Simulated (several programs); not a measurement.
**What each method gives for TeO2 (P4_12_12)**

Measured values to be reproduced:
- volume: 14.68 Å³ an atom (from the lattice constants; a = b, Rietveld refinement; “Low-temperature aqueous solution growth of the acousto-optic TeO2 single crystals”; 2024; arxiv:2403.00495)

A 12-atom cell of TeO2 started from a crystallographic database, relaxed with r2SCAN in the unnamed code, was computed with several methods. The symmetry is P4_12_12 (No. 92, tetragonal); a = 4.845 Å, c = 7.704 Å in the conventional setting, 15.07 Å³ an atom. Te is surrounded by 4 O at 1.88–2.13 Å; O is surrounded by 2 Te at 1.88–2.13 Å. (Simulation; spin polarisation is off.)

```cif
data_structure
_symmetry_space_group_name_H-M 'P4_12_12'
_symmetry_Int_Tables_number 92
_cell_length_a 4.8445
_cell_length_b 4.8445
_cell_length_c 7.7040
_cell_angle_alpha 90.000
_cell_angle_beta 90.000
_cell_angle_gamma 90.000
_cell_volume 180.81
loop_
_atom_site_label
_atom_site_type_symbol
_atom_site_symmetry_multiplicity
_atom_site_Wyckoff_symbol
_atom_site_fract_x
_atom_site_fract_y
_atom_site_fract_z
_atom_site_occupancy
Te1 Te 4 a 0.02991 0.02991 0.00000 1
O1 O 8 b 0.13891 0.26193 0.18400 1
```

Gaps and times are for a single point on this cell; volume and bulk modulus come from each method's own relaxation or energy curve at fixed shape, which is too stiff where a cell has free coordinates or axes. Times are rough, from shared hosts (Arm Neoverse V1), and each method has its own mesh and cell size. A double dagger marks a value from a curve with shape and coordinates held. A star marks a curve whose lowest point is an end point. PM6 (MOPAC), PM7 (MOPAC), GFN1-xTB (tblite), GFN2-xTB (tblite) treat a cluster of cells at its zone centre, which samples few k points: where these miss a band edge, the gap comes out too large for that reason alone. Gaps from k meshes are read at a limited set of points (mesh, symmetry points, PBE's band edges), so each method's own least gap may be somewhat smaller. xTB and the PM methods were fitted mostly to molecules, and can miss a solid's gap by electronvolts. Minimal bases can be far off for gaps. GLLB-SC's gap includes the derivative discontinuity. d marks a direct gap, i an indirect one (no mark: not told apart), a dash a value that wasn't computed or didn't pass its checks.

| method | kind | gap (eV) | own volume (Å³/atom) | bulk modulus (GPa) | atoms computed | processor time |
| --- | --- | --- | --- | --- | --- | --- |
| PBEsol | semilocal | – | 14.57 | – | 12 | – |
| GFN1-xTB (tblite) | tight binding | 4.43 | 14.22‡ | 154‡ | cluster | – |
| PM7 (MOPAC) | semi-empirical | 12.01 | – | – | cluster | – |
| PM6 (MOPAC) | semi-empirical | 6.39 | – | – | cluster | – |
| light PBE (260 eV and a coarse mesh) | light plane-wave | 3.01 i | – | – | 12 | 5.4 s |
| GFN2-xTB (tblite) | tight binding | 3.93 | 14.46‡ | 142‡ | cluster | – |
| PBE/SZV (CP2K) | small basis | 2.29 i | – | – | 12 | – |
| PBE/DZVP (CP2K) | small basis | 2.91 i | 16.51*‡ | 113*‡ | 12 | – |
| PBE | semilocal | 3.04 i | 15.92 | 125‡ | 12 | – |
| LDA | semilocal | 2.95 i | 13.83 | – | 12 | – |
| r2SCAN | semilocal | 3.43 i | 15.07 | 146‡ | 12 | – |
| GLLB-SC (GPAW) | model potential | 4.75 | – | – | 12 | – |
| PBE+SOC | semilocal | 2.96 i | – | – | 12 | – |
| PBE0 | hybrid | 4.88 i | – | – | 12 | – |
| HSE06 | hybrid | 4.16 i | – | – | 12 | – |
| DDH-PBE0 | hybrid | 4.39 i | – | – | 12 | – |
| r2SCANh | hybrid | 4.11 i | – | – | 12 | – |

Against HSE06 (4.16 eV) and with closed or daggered gaps left aside, the nearest gap at the points sampled is that of r2SCANh (-0.05 eV) and the farthest that of PM7 (MOPAC) (+7.85 eV). HSE06 is only a yardstick of convenience: for gaps this wide it usually falls short of measured ones, so a larger value can be the better one.

Volumes against r2SCAN's: PBEsol -3.3 %, PBE +5.7 %, LDA -8.2 %.

Comparison with experiment:
- Volume, measured 14.68 Å³ an atom: PBEsol -0.8 %, PBE +8.5 %, LDA -5.8 %, r2SCAN +2.6 %.
The calculations are for a static lattice; samples hold vibrations, temperature and, in optical gaps, excitons. A measured value is shown where most reports agree with it, and only for the quantities listed.

Only the rows marked +SOC include spin-orbit coupling.
